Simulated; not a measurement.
# As2Se: candidate structures, part 2 of 3

2 trial structures of As2Se are relaxed, then compared.

DFT r2SCAN, scalar-relativistic, plane waves, PAW.

## Step 5: Probe: one point at the start (candidate B)

input.yaml reads:

```yaml
crystal:
  lattice:
    - [4.0922310002, 0.0, 0.0]
    - [-2.0461155001, 3.5439760044, 0.0]
    - [0.0, 0.0, 4.4185218441]
  atoms:
    - { symbol: As, position: [0.3333333333, 0.6666666667, 0.5] }
    - { symbol: As, position: [0.6666666667, 0.3333333333, 0.5] }
    - { symbol: Se, position: [0.0, 0.0, 0.0] }
basis:
  ecutwfc: 500
kpoints:
  mp_grid: { grid: [6, 6, 4] }
hamiltonian:
  xc: r2scan
scf:
  occupations: { method: gaussian, width: 0.1 }
  lower_state_search: "off"
output:
  forces: true
  stress: true
  eigenvalues: true
```

The run is started by

```sh
dft run input.yaml --threads 1 --pin off --max-ram 3072MiB --backend cpu --events-out ev --progress --plain --runs-dir out
```

Output, shortened:

```text
[...]
SCF converged after 8 iterations
Free energy (F): -15205.018168 eV
[...]
E sigma→0 (E₀):  -15205.010267 eV
Entropy (-TS):   -0.015802 eV (-5.267 meV/atom)
Fermi energy:    10.404679 eV
[...]
--- Forces (eV/Å), atoms counted from 1 ---
  atom   1  As     0.00000000     0.00000000     0.00000000
  atom   2  As    -0.00000000    -0.00000000    -0.00000000
  atom   3  Se     0.00000000    -0.00000000     0.00000000
[...]
--- Stress (GPa, compression-positive) ---
       15.199808       0.000000      -0.000000
       -0.000000      15.199808      -0.000000
       -0.000000      -0.000000      -4.599426
  P = ⅓ Tr σ = 8.6001 GPa (86.001 kbar)
--- Band table (eV; the first three rows and the last of 21) ---
[...]
```

Wall time 6.3 s (1 thread of Arm Neoverse V2, shared host); peak memory 0.48 GiB.

Read-out: pressure 8.6 GPa, largest force 0.00 eV/Å, gap on this mesh none (metal). Stress or forces are large, so a loose relaxation on a coarse mesh comes first.

## Step 6: A loose first relaxation (candidate B)

Changes to input.yaml since step 5:

```diff
@@ -22 +22,6 @@
   eigenvalues: true
+relax:
+  adjacent_minimum: "off"
+  f_tol: 0.04
+  max_steps: 70
+  cell: { stress_tol: 0.4 }
```

The run is started by

```sh
dft run input.yaml --threads 1 --pin off --max-ram 3072MiB --backend cpu --events-out ev --progress --plain --runs-dir out
```

Output:

```text
Warning: RAYON_NUM_THREADS=1 ignored (pool sized by the plan → 1); use --threads N
[... 10 set-up lines as earlier in the session ...]
Crystal: 3 atoms, lattice volume = 64.081 Å³
Basis set: ecut = 500 eV, 1619 PW (Γ), exchange–correlation on 120×120×144 points (64 copies of the dense FFT grid, shifted against one another)
Bands: 28, of which v1, the nominal top of the filled ones, is band 23 counted from 1 (22 counted from 0)
Symmetry: 24 space group operations
Space group: P6/mmm (ITA 191), of the structure as read, at distance tolerance 4.0e-5 Å
k-points: 21 of 144
[... 10 set-up lines as earlier in the session ...]
SCF iter   1: F=-15204.998603 eV  HF=-15205.006375 eV  |F-HF|=7.77e-3  |Δ(HF+E_count)|=         —  Δρ=4.96e-3  dr2=2.71e-2  dr2_τ=2.97e-3  ethr=1.77e-3  ⟨swp⟩=5.3  Hψ=2443  notcnv=0
preconditioner: auto → Kerker (q_TF=auto, 2.582 Å⁻¹)  [metal: Δε(μ)=0.073 eV  Ē_g=10.457 eV  σ=0.100 eV  W_gap=0.38  n_scr=20 (ndim 8)  ℏωp=18.6 eV  f_vac=0.001  D(μ)=3.14/eV (n_scr^D=22)]
SCF iter   2: F=-15205.015027 eV  HF=-15205.018295 eV  |F-HF|=3.27e-3  |Δ(HF+E_count)|=   1.19e-2  Δρ=2.67e-3  dr2=7.89e-3  dr2_τ=1.09e-4  ethr=5.89e-5  ⟨swp⟩=2.0  Hψ=1417  notcnv=0  defer=10
SCF iter   3: F=-15205.017564 eV  HF=-15205.018135 eV  |F-HF|=5.72e-4  |Δ(HF+E_count)|=   1.60e-4  Δρ=1.29e-3  dr2=1.92e-3  dr2_τ=1.28e-5  ethr=1.71e-5  ⟨swp⟩=1.4  Hψ=672  notcnv=0  defer=10
SCF iter   4: F=-15205.018130 eV  HF=-15205.018158 eV  |F-HF|=2.75e-5  |Δ(HF+E_count)|=   2.26e-5  Δρ=4.22e-4  dr2=1.96e-4  dr2_τ=1.77e-6  ethr=4.17e-6  ⟨swp⟩=2.0  Hψ=819  notcnv=0  defer=10
SCF iter   5: F=-15205.018154 eV  HF=-15205.018174 eV  |F-HF|=1.94e-5  |Δ(HF+E_count)|=   1.57e-5  Δρ=1.47e-4  dr2=2.74e-5  dr2_τ=3.11e-7  ethr=4.27e-7  ⟨swp⟩=3.0  Hψ=1181  notcnv=0  defer=10
SCF iter   6: F=-15205.018165 eV  HF=-15205.018167 eV  |F-HF|=2.37e-6  |Δ(HF+E_count)|=   6.25e-6  Δρ=9.01e-5  dr2=8.38e-6  dr2_τ=1.10e-7  ethr=5.95e-8  ⟨swp⟩=2.0  Hψ=1064  notcnv=0  defer=10
SCF iter   7: F=-15205.018168 eV  HF=-15205.018168 eV  |F-HF|=1.05e-7  |Δ(HF+E_count)|=   1.96e-7  Δρ=2.84e-5  dr2=7.86e-7  dr2_τ=1.50e-8  ethr=1.82e-8  ⟨swp⟩=2.0  Hψ=734  notcnv=0  defer=10
SCF iter   8: F=-15205.018168 eV  HF=-15205.018168 eV  |F-HF|=3.83e-8  |Δ(HF+E_count)|=   2.69e-7  Δρ=7.20e-6  dr2=8.48e-8  dr2_τ=1.24e-9  ethr=2.17e-10  ⟨swp⟩=4.7  Hψ=2270  notcnv=0
SCF 1 converged in 8 iterations: F = -15205.018168 eV  dr2 = 8.48e-8
relax step   1: F+E_penalty+E_count = -15205.01816780 eV  Δ(F+E_penalty+E_count) = +0.000e0 eV  max|allowed force component| = 6.168e-17 eV/Å  Δτ_max = 0.0000 Å  P = +8.600 GPa  Ω = 64.081 Å³  (8 SCF iters, dr2 threshold 1.00e-7 eV, accepted)
Crystal: 3 atoms, lattice volume = 66.862 Å³
Basis set: ecut = 500 eV, 1677 PW (Γ), exchange–correlation on 120×120×144 points (64 copies of the dense FFT grid, shifted against one another)
[... 2 set-up lines as earlier in the session ...]
iter 1 solved again at ethr=2.30e-5 eV; its pass at ethr=3.10e-3 eV (dr2=1.06e-2 eV) is discarded
SCF iter   1: F=-15205.438364 eV  HF=-15205.391588 eV  |F-HF|=4.68e-2  |Δ(HF+E_count)|=         —  Δρ=3.54e-3  dr2=1.07e-2  dr2_τ=1.58e-2  ethr=2.30e-5  ⟨swp⟩=2.0  Hψ=3595  notcnv=0
preconditioner: auto → Resta (q_TF=auto, 2.563 Å⁻¹)  ε∞=4.3  [insulator: Δε(μ)=0.144 eV  Ē_g=9.948 eV  σ=0.100 eV  W_gap=0.59  n_scr=20 (ndim 8)  ℏωp=18.2 eV  f_vac=0.000  D(μ)=1.96/eV (n_scr^D=20)  ε∞_Penn≈4.3]
SCF iter   2: F=-15205.445234 eV  HF=-15205.445737 eV  |F-HF|=5.04e-4  |Δ(HF+E_count)|=   5.41e-2  Δρ=2.26e-3  dr2=3.25e-3  dr2_τ=6.18e-5  ethr=2.30e-5  ⟨swp⟩=3.0  Hψ=1155  notcnv=0
preconditioner: auto → Kerker (q_TF=auto, 2.563 Å⁻¹)  [metal: Δε(μ)=0.062 eV  Ē_g=9.963 eV  σ=0.100 eV  W_gap=0.34  n_scr=20 (ndim 8)  ℏωp=18.2 eV  f_vac=0.000  D(μ)=1.88/eV (n_scr^D=8)]
SCF iter   3: F=-15205.445495 eV  HF=-15205.445614 eV  |F-HF|=1.19e-4  |Δ(HF+E_count)|=   1.23e-4  Δρ=1.12e-3  dr2=9.62e-4  dr2_τ=1.11e-5  ethr=7.07e-6  ⟨swp⟩=2.3  Hψ=1163  notcnv=0
SCF iter   4: F=-15205.445586 eV  HF=-15205.445629 eV  |F-HF|=4.27e-5  |Δ(HF+E_count)|=   1.46e-5  Δρ=2.56e-4  dr2=8.27e-5  dr2_τ=9.59e-7  ethr=2.09e-6  ⟨swp⟩=2.0  Hψ=1150  notcnv=0
SCF iter   5: F=-15205.445623 eV  HF=-15205.445627 eV  |F-HF|=3.62e-6  |Δ(HF+E_count)|=   2.10e-6  Δρ=1.29e-4  dr2=2.04e-5  dr2_τ=1.51e-7  ethr=1.80e-7  ⟨swp⟩=2.0  Hψ=1070  notcnv=0
SCF iter   6: F=-15205.445626 eV  HF=-15205.445628 eV  |F-HF|=1.92e-6  |Δ(HF+E_count)|=   1.22e-6  Δρ=4.51e-5  dr2=3.23e-6  dr2_τ=3.45e-8  ethr=4.43e-8  ⟨swp⟩=2.0  Hψ=1070  notcnv=0
SCF iter   7: F=-15205.445627 eV  HF=-15205.445627 eV  |F-HF|=2.05e-7  |Δ(HF+E_count)|=   7.24e-7  Δρ=2.10e-5  dr2=5.62e-7  dr2_τ=3.96e-9  ethr=7.03e-9  ⟨swp⟩=2.0  Hψ=1019  notcnv=0
SCF iter   8: F=-15205.445627 eV  HF=-15205.445627 eV  |F-HF|=8.33e-9  |Δ(HF+E_count)|=   2.15e-8  Δρ=6.30e-6  dr2=5.52e-8  dr2_τ=4.73e-10  ethr=6.52e-10  ⟨swp⟩=6.0  Hψ=2592  notcnv=0
SCF 2 converged in 8 iterations: F = -15205.445627 eV  dr2 = 5.52e-8
relax step   2: F+E_penalty+E_count = -15205.44562699 eV  Δ(F+E_penalty+E_count) = -4.275e-1 eV  max|allowed force component| = 3.469e-17 eV/Å  Δτ_max = 0.0000 Å  P = +1.507 GPa  Ω = 66.862 Å³  energy of the carried Pulay correction = -2.911e-4 eV  (8 SCF iters, dr2 threshold 3.00e-7 eV, accepted)
Crystal: 3 atoms, lattice volume = 65.741 Å³
iter 1 solved again at ethr=9.75e-6 eV; its pass at ethr=3.10e-3 eV (dr2=4.49e-3 eV) is discarded
SCF iter   1: F=-15205.511714 eV  HF=-15205.505405 eV  |F-HF|=6.31e-3  |Δ(HF+E_count)|=         —  Δρ=2.33e-3  dr2=4.95e-3  dr2_τ=4.82e-3  ethr=9.75e-6  ⟨swp⟩=2.0  Hψ=3603  notcnv=0
preconditioner: auto → Kerker (q_TF=auto, 2.571 Å⁻¹)  [metal: Δε(μ)=0.090 eV  Ē_g=9.897 eV  σ=0.100 eV  W_gap=0.47  n_scr=20 (ndim 8)  ℏωp=18.3 eV  f_vac=0.000  D(μ)=1.87/eV (n_scr^D=8)]
SCF iter   2: F=-15205.514708 eV  HF=-15205.515011 eV  |F-HF|=3.03e-4  |Δ(HF+E_count)|=   9.61e-3  Δρ=1.24e-3  dr2=1.10e-3  dr2_τ=2.45e-5  ethr=9.75e-6  ⟨swp⟩=2.0  Hψ=939  notcnv=0
SCF iter   3: F=-15205.514889 eV  HF=-15205.514953 eV  |F-HF|=6.36e-5  |Δ(HF+E_count)|=   5.78e-5  Δρ=4.56e-4  dr2=2.14e-4  dr2_τ=5.83e-6  ethr=2.39e-6  ⟨swp⟩=2.0  Hψ=1152  notcnv=0
SCF iter   4: F=-15205.514965 eV  HF=-15205.514960 eV  |F-HF|=5.02e-6  |Δ(HF+E_count)|=   7.52e-6  Δρ=1.64e-4  dr2=3.36e-5  dr2_τ=2.98e-7  ethr=4.65e-7  ⟨swp⟩=2.0  Hψ=1073  notcnv=0
SCF iter   5: F=-15205.514973 eV  HF=-15205.514974 eV  |F-HF|=1.03e-6  |Δ(HF+E_count)|=   1.36e-5  Δρ=8.43e-5  dr2=8.86e-6  dr2_τ=7.09e-8  ethr=7.30e-8  ⟨swp⟩=2.0  Hψ=787  notcnv=0
SCF iter   6: F=-15205.514974 eV  HF=-15205.514975 eV  |F-HF|=3.00e-7  |Δ(HF+E_count)|=   6.42e-7  Δρ=2.42e-5  dr2=5.52e-7  dr2_τ=5.09e-9  ethr=1.93e-8  ⟨swp⟩=3.0  Hψ=1024  notcnv=0
SCF iter   7: F=-15205.514975 eV  HF=-15205.514975 eV  |F-HF|=5.30e-8  |Δ(HF+E_count)|=   6.56e-8  Δρ=1.34e-5  dr2=1.23e-7  dr2_τ=1.60e-9  ethr=6.52e-10  ⟨swp⟩=5.5  Hψ=2637  notcnv=0
SCF 3 converged in 7 iterations: F = -15205.514975 eV  dr2 = 1.23e-7
relax step   3: F+E_penalty+E_count = -15205.51497464 eV  Δ(F+E_penalty+E_count) = -6.935e-2 eV  max|allowed force component| = 1.110e-16 eV/Å  Δτ_max = 0.0000 Å  P = +0.527 GPa  Ω = 65.741 Å³  energy of the carried Pulay correction = -2.067e-4 eV  (7 SCF iters, dr2 threshold 3.00e-7 eV, accepted)
Crystal: 3 atoms, lattice volume = 65.985 Å³
iter 1 solved again at ethr=1.15e-7 eV; its pass at ethr=3.10e-3 eV (dr2=5.30e-5 eV) is discarded
SCF iter   1: F=-15205.516081 eV  HF=-15205.515875 eV  |F-HF|=2.06e-4  |Δ(HF+E_count)|=         —  Δρ=2.05e-4  dr2=4.83e-5  dr2_τ=6.52e-5  ethr=1.15e-7  ⟨swp⟩=3.0  Hψ=3362  notcnv=0
preconditioner: auto → Kerker (q_TF=auto, 2.569 Å⁻¹)  [metal: Δε(μ)=0.077 eV  Ē_g=9.860 eV  σ=0.100 eV  W_gap=0.41  n_scr=20 (ndim 8)  ℏωp=18.3 eV  f_vac=0.000  D(μ)=1.97/eV (n_scr^D=20)]
SCF iter   2: F=-15205.516119 eV  HF=-15205.516123 eV  |F-HF|=3.85e-6  |Δ(HF+E_count)|=   2.48e-4  Δρ=1.50e-4  dr2=1.72e-5  dr2_τ=2.56e-7  ethr=1.05e-7  ⟨swp⟩=2.0  Hψ=762  notcnv=0
SCF iter   3: F=-15205.516120 eV  HF=-15205.516122 eV  |F-HF|=2.35e-6  |Δ(HF+E_count)|=   5.65e-7  Δρ=6.74e-5  dr2=4.90e-6  dr2_τ=6.36e-8  ethr=3.75e-8  ⟨swp⟩=2.1  Hψ=1026  notcnv=0
SCF iter   4: F=-15205.516122 eV  HF=-15205.516121 eV  |F-HF|=4.80e-8  |Δ(HF+E_count)|=   7.29e-7  Δρ=1.71e-5  dr2=2.33e-7  dr2_τ=7.05e-9  ethr=6.52e-10  ⟨swp⟩=3.4  Hψ=2734  notcnv=0
SCF 4 converged in 4 iterations: F = -15205.516122 eV  dr2 = 2.33e-7
relax step   4: F+E_penalty+E_count = -15205.51612154 eV  Δ(F+E_penalty+E_count) = -1.147e-3 eV  max|allowed force component| = 4.163e-17 eV/Å  Δτ_max = 0.0000 Å  P = +0.126 GPa  Ω = 65.985 Å³  energy of the carried Pulay correction = -2.312e-4 eV  (4 SCF iters, dr2 threshold 3.00e-7 eV, accepted)
Basis set: ecut = 500 eV, 1677 PW (Γ), exchange–correlation on 128×128×120 points (64 copies of the dense FFT grid, shifted against one another)
[... 1 set-up line as earlier in the session ...]
iter 1 solved again at ethr=3.52e-8 eV; its pass at ethr=3.10e-3 eV (dr2=1.62e-5 eV) is discarded
SCF iter   1: F=-15205.516667 eV  HF=-15205.515863 eV  |F-HF|=8.04e-4  |Δ(HF+E_count)|=         —  Δρ=3.93e-4  dr2=2.54e-6  dr2_τ=1.37e-6  ethr=3.52e-8  ⟨swp⟩=3.0  Hψ=4024  notcnv=0
preconditioner: auto → Kerker (q_TF=auto, 2.569 Å⁻¹)  [metal: Δε(μ)=0.081 eV  Ē_g=9.862 eV  σ=0.100 eV  W_gap=0.43  n_scr=20 (ndim 8)  ℏωp=18.3 eV  f_vac=0.000  D(μ)=1.96/eV (n_scr^D=20)]
SCF iter   2: F=-15205.516671 eV  HF=-15205.516488 eV  |F-HF|=1.83e-4  |Δ(HF+E_count)|=   6.25e-4  Δρ=2.00e-4  dr2=7.61e-7  dr2_τ=9.55e-6  ethr=5.53e-9  ⟨swp⟩=3.0  Hψ=1078  notcnv=0
SCF iter   3: F=-15205.516674 eV  HF=-15205.516670 eV  |F-HF|=3.47e-6  |Δ(HF+E_count)|=   1.83e-4  Δρ=2.51e-5  dr2=4.65e-8  dr2_τ=1.37e-7  ethr=1.66e-9  ⟨swp⟩=2.3  Hψ=778  notcnv=0
SCF iter   4: F=-15205.516674 eV  HF=-15205.516674 eV  |F-HF|=1.40e-8  |Δ(HF+E_count)|=   3.55e-6  Δρ=5.22e-6  dr2=1.76e-8  dr2_τ=2.01e-9  ethr=1.01e-10  ⟨swp⟩=2.3  Hψ=1012  notcnv=0
SCF iter   5: F=-15205.516674 eV  HF=-15205.516674 eV  |F-HF|=2.02e-9  |Δ(HF+E_count)|=   7.05e-9  Δρ=1.58e-6  dr2=1.15e-9  dr2_τ=2.14e-10  ethr=4.17e-12  ⟨swp⟩=3.0  Hψ=2354  notcnv=0
SCF 5 converged in 5 iterations: F = -15205.516674 eV  dr2 = 1.15e-9
relax step   5: F+E_penalty+E_count = -15205.51667388 eV  Δ(F+E_penalty+E_count) = -5.523e-4 eV  max|allowed force component| = 3.855e-17 eV/Å  Δτ_max = 0.0000 Å  P = +0.129 GPa  Ω = 65.985 Å³  stress off target by 1.87e-1 GPa  SCF on the basis re-selected at this cell (its energy is not comparable with the rows above)  (5 SCF iters)
basis re-selected at this cell: Δ(F+E_penalty+E_count) = -5.523e-4 eV, ΔP = +0.002 GPa vs the last step (what re-selecting the basis moved, of the pressure what is left beyond the Pulay correction that the steps carried, after the strain that the cell walked since its last selection, with what the two solves' SCF thresholds leave and, on support functions, any second-order correction that the steps lacked; it is no measure of the basis error at this ecutwfc). The dense FFT grid was sized anew with the basis: this SCF ran on 32×32×30 points, the steps before it on 30×30×36, so part of this shift can come from that change (see relax.cell in the input reference). This SCF's stress stands 1.87e-1 GPa from its target on what of the cell is left free (relax.cell.stress_tol is 4.00e-1 GPa) and its largest allowed force component is 3.85e-17 eV/Å (relax.f_tol is 4.00e-2 eV/Å): within both
SCF converged after 5 iterations
Free energy (F): -15205.516674 eV
Harris-Foulkes:  -15205.516674 eV  (|F-HF|=2.02e-9)
Internal energy: -15205.506855 eV  (E = F + TS)
E sigma→0 (E₀):  -15205.511765 eV
Entropy (-TS):   -0.009819 eV (-3.273 meV/atom)
Fermi energy:    9.896290 eV
--- Per-component energies (eV) ---
  E_band       = -878.563721
  E_kinetic    = 320.288066
  E_local      = -5546.413196  (includes V_loc(G=0)·N_el)
  E_nonlocal   = -1935.344573
  E_hartree    = 2945.786795
  E_xc         = -244.686314
  E_vxc        = -272.447810  (∫ρ·V_xc dr)
  E_paw        = -5618.802790  (= ΣΔE_a)
  E_vpaw       = 649.438333  (= ΣTr[D̂ρ^β])
  E_aug_tail   = -0.000222  (compensation charges beyond the density's cutoff)
  E_vtau       = 14.341333  (kinetic-family band-sum trace: ∫τ·v_τ [+ j·A + Jᵃ·Aᵃ] dr)
  E_ewald      = -5121.655036
  E_core_change = -4.679586  (= ΣΔE_core)
  E_smearing   = -0.009819  (= −TS)
  E_closure    = 0.000000  (closes the sum)
  Σ components = -15205.516674   (vs F -15205.516674, Δ=0.00e0)
--- Forces (eV/Å), atoms counted from 1 ---
  atom   1  As     0.00000000     0.00000000     0.00000000
  atom   2  As     0.00000000    -0.00000000    -0.00000000
  atom   3  Se    -0.00000000    -0.00000000     0.00000000
  max |Σ_I F_I| component: 1.39e-17 eV/Å
--- Stress (GPa, compression-positive) ---
        0.186993       0.000000       0.000000
        0.000000       0.186993      -0.000000
        0.000000      -0.000000       0.012232
  P = ⅓ Tr σ = 0.1287 GPa (1.287 kbar)
--- Band table (eV; the first three rows and the last of 21) ---
  k-point 0: bands = ["-38.7761", "-38.7761", "-38.7684", "-38.7684", "-38.7650", "-27.3640", "-27.3572", "-27.3572", "-27.3375", "-27.3375", "-27.2960", "-27.2960", "-27.2952", "-27.2952", "-27.2846", "-5.7391", "-1.4851", "2.9340", "5.6719", "5.7821", "5.7821", "7.0402", "7.0402", "11.5652", "12.9373", "13.7032", "13.8366", "13.8366"]
  k-point 1: bands = ["-38.7761", "-38.7761", "-38.7684", "-38.7684", "-38.7648", "-27.3634", "-27.3572", "-27.3572", "-27.3377", "-27.3377", "-27.2959", "-27.2959", "-27.2953", "-27.2953", "-27.2841", "-5.3064", "-2.2708", "3.0864", "5.9299", "5.9299", "5.9966", "7.5014", "7.5014", "9.9288", "11.9454", "12.2248", "12.2248", "15.9177"]
  k-point 2: bands = ["-38.7761", "-38.7761", "-38.7685", "-38.7685", "-38.7647", "-27.3628", "-27.3572", "-27.3572", "-27.3379", "-27.3379", "-27.2959", "-27.2959", "-27.2954", "-27.2954", "-27.2835", "-4.4649", "-3.4418", "3.2536", "6.0899", "6.0899", "6.8758", "8.1397", "8.2618", "8.2618", "10.6750", "10.6750", "11.1287", "15.7309"]
  k-point 20: bands = ["-38.7761", "-38.7761", "-38.7685", "-38.7685", "-38.7646", "-27.4036", "-27.3671", "-27.3671", "-27.3431", "-27.3169", "-27.3169", "-27.2905", "-27.2820", "-27.2820", "-27.2478", "-2.9759", "-1.9290", "-1.9290", "2.9765", "5.1561", "5.1561", "9.5147", "11.1319", "11.1319", "11.5203", "11.5203", "17.2831", "17.6547"]
--- Relaxed structure (4 steps of the walk, 4 accepted, 1 SCFs on fresh bases) ---
  F+E_penalty+E_count = -15205.51667388 eV   max|allowed force component| = 3.855e-17 eV/Å   (the final SCF, on the basis selected at the relaxed cell)
  cell:  # Å, volume = 65.9850 Å³
    - [4.3754577819073885, -5.2520242040955866e-33, 2.2767823165680185e-18]
    - [-2.1877288909536943, 3.789257592318111, -1.1383911582840096e-18]
    - [2.458319777016909e-18, -2.8353951267861487e-34, 3.9798567397425977]
  atoms:
    - { symbol: As, position: [0.3333333333333333, 0.6666666666666666, 0.5] }
    - { symbol: As, position: [0.6666666666666666, 0.3333333333333333, 0.5] }
    - { symbol: Se, position: [-1.2976241648769353e-33, 3.67952566526008e-36, -3.7836503854068666e-38] }
```

Wall time 32 s (1 thread of Arm Neoverse V2, shared host); peak memory 0.5 GiB.

The steps of the relaxation:

| step | energy from step 1 (eV/cell) | largest force component (eV/Å) | pressure (GPa) | volume (Å³) |
| --- | --- | --- | --- | --- |
| 1 | 0.0000 | 0.0000 | 8.60 | 64.08 |
| 2 | -0.4275 | 0.0000 | 1.51 | 66.86 |
| 3 | -0.4968 | 0.0000 | 0.53 | 65.74 |
| 4 | -0.4980 | 0.0000 | 0.13 | 65.98 |
| 5 | -0.4985 | 0.0000 | 0.13 | 65.98 |

Step 1 is the start. Step 5 repeats the geometry before it on a plane-wave basis chosen anew for that cell, so its energy need not be comparable with the rows above.

|  | before | after | change |
| --- | --- | --- | --- |
| a (Å) | 4.092 | 4.375 | +6.9 % |
| b (Å) | 4.092 | 4.375 | +6.9 % |
| c (Å) | 4.419 | 3.980 | -9.9 % |
| volume (Å³/atom) | 21.36 | 21.99 | +3.0 % |
| shortest distance (Å) | 2.363 | 2.526 | +6.9 % |
| space group (0.01 Å) | P6/mmm | P6/mmm | same |

Forces and stress were held to the start's 24 operations: a distortion of lower symmetry was not tested.

(Part 2 of 3 ends here.)
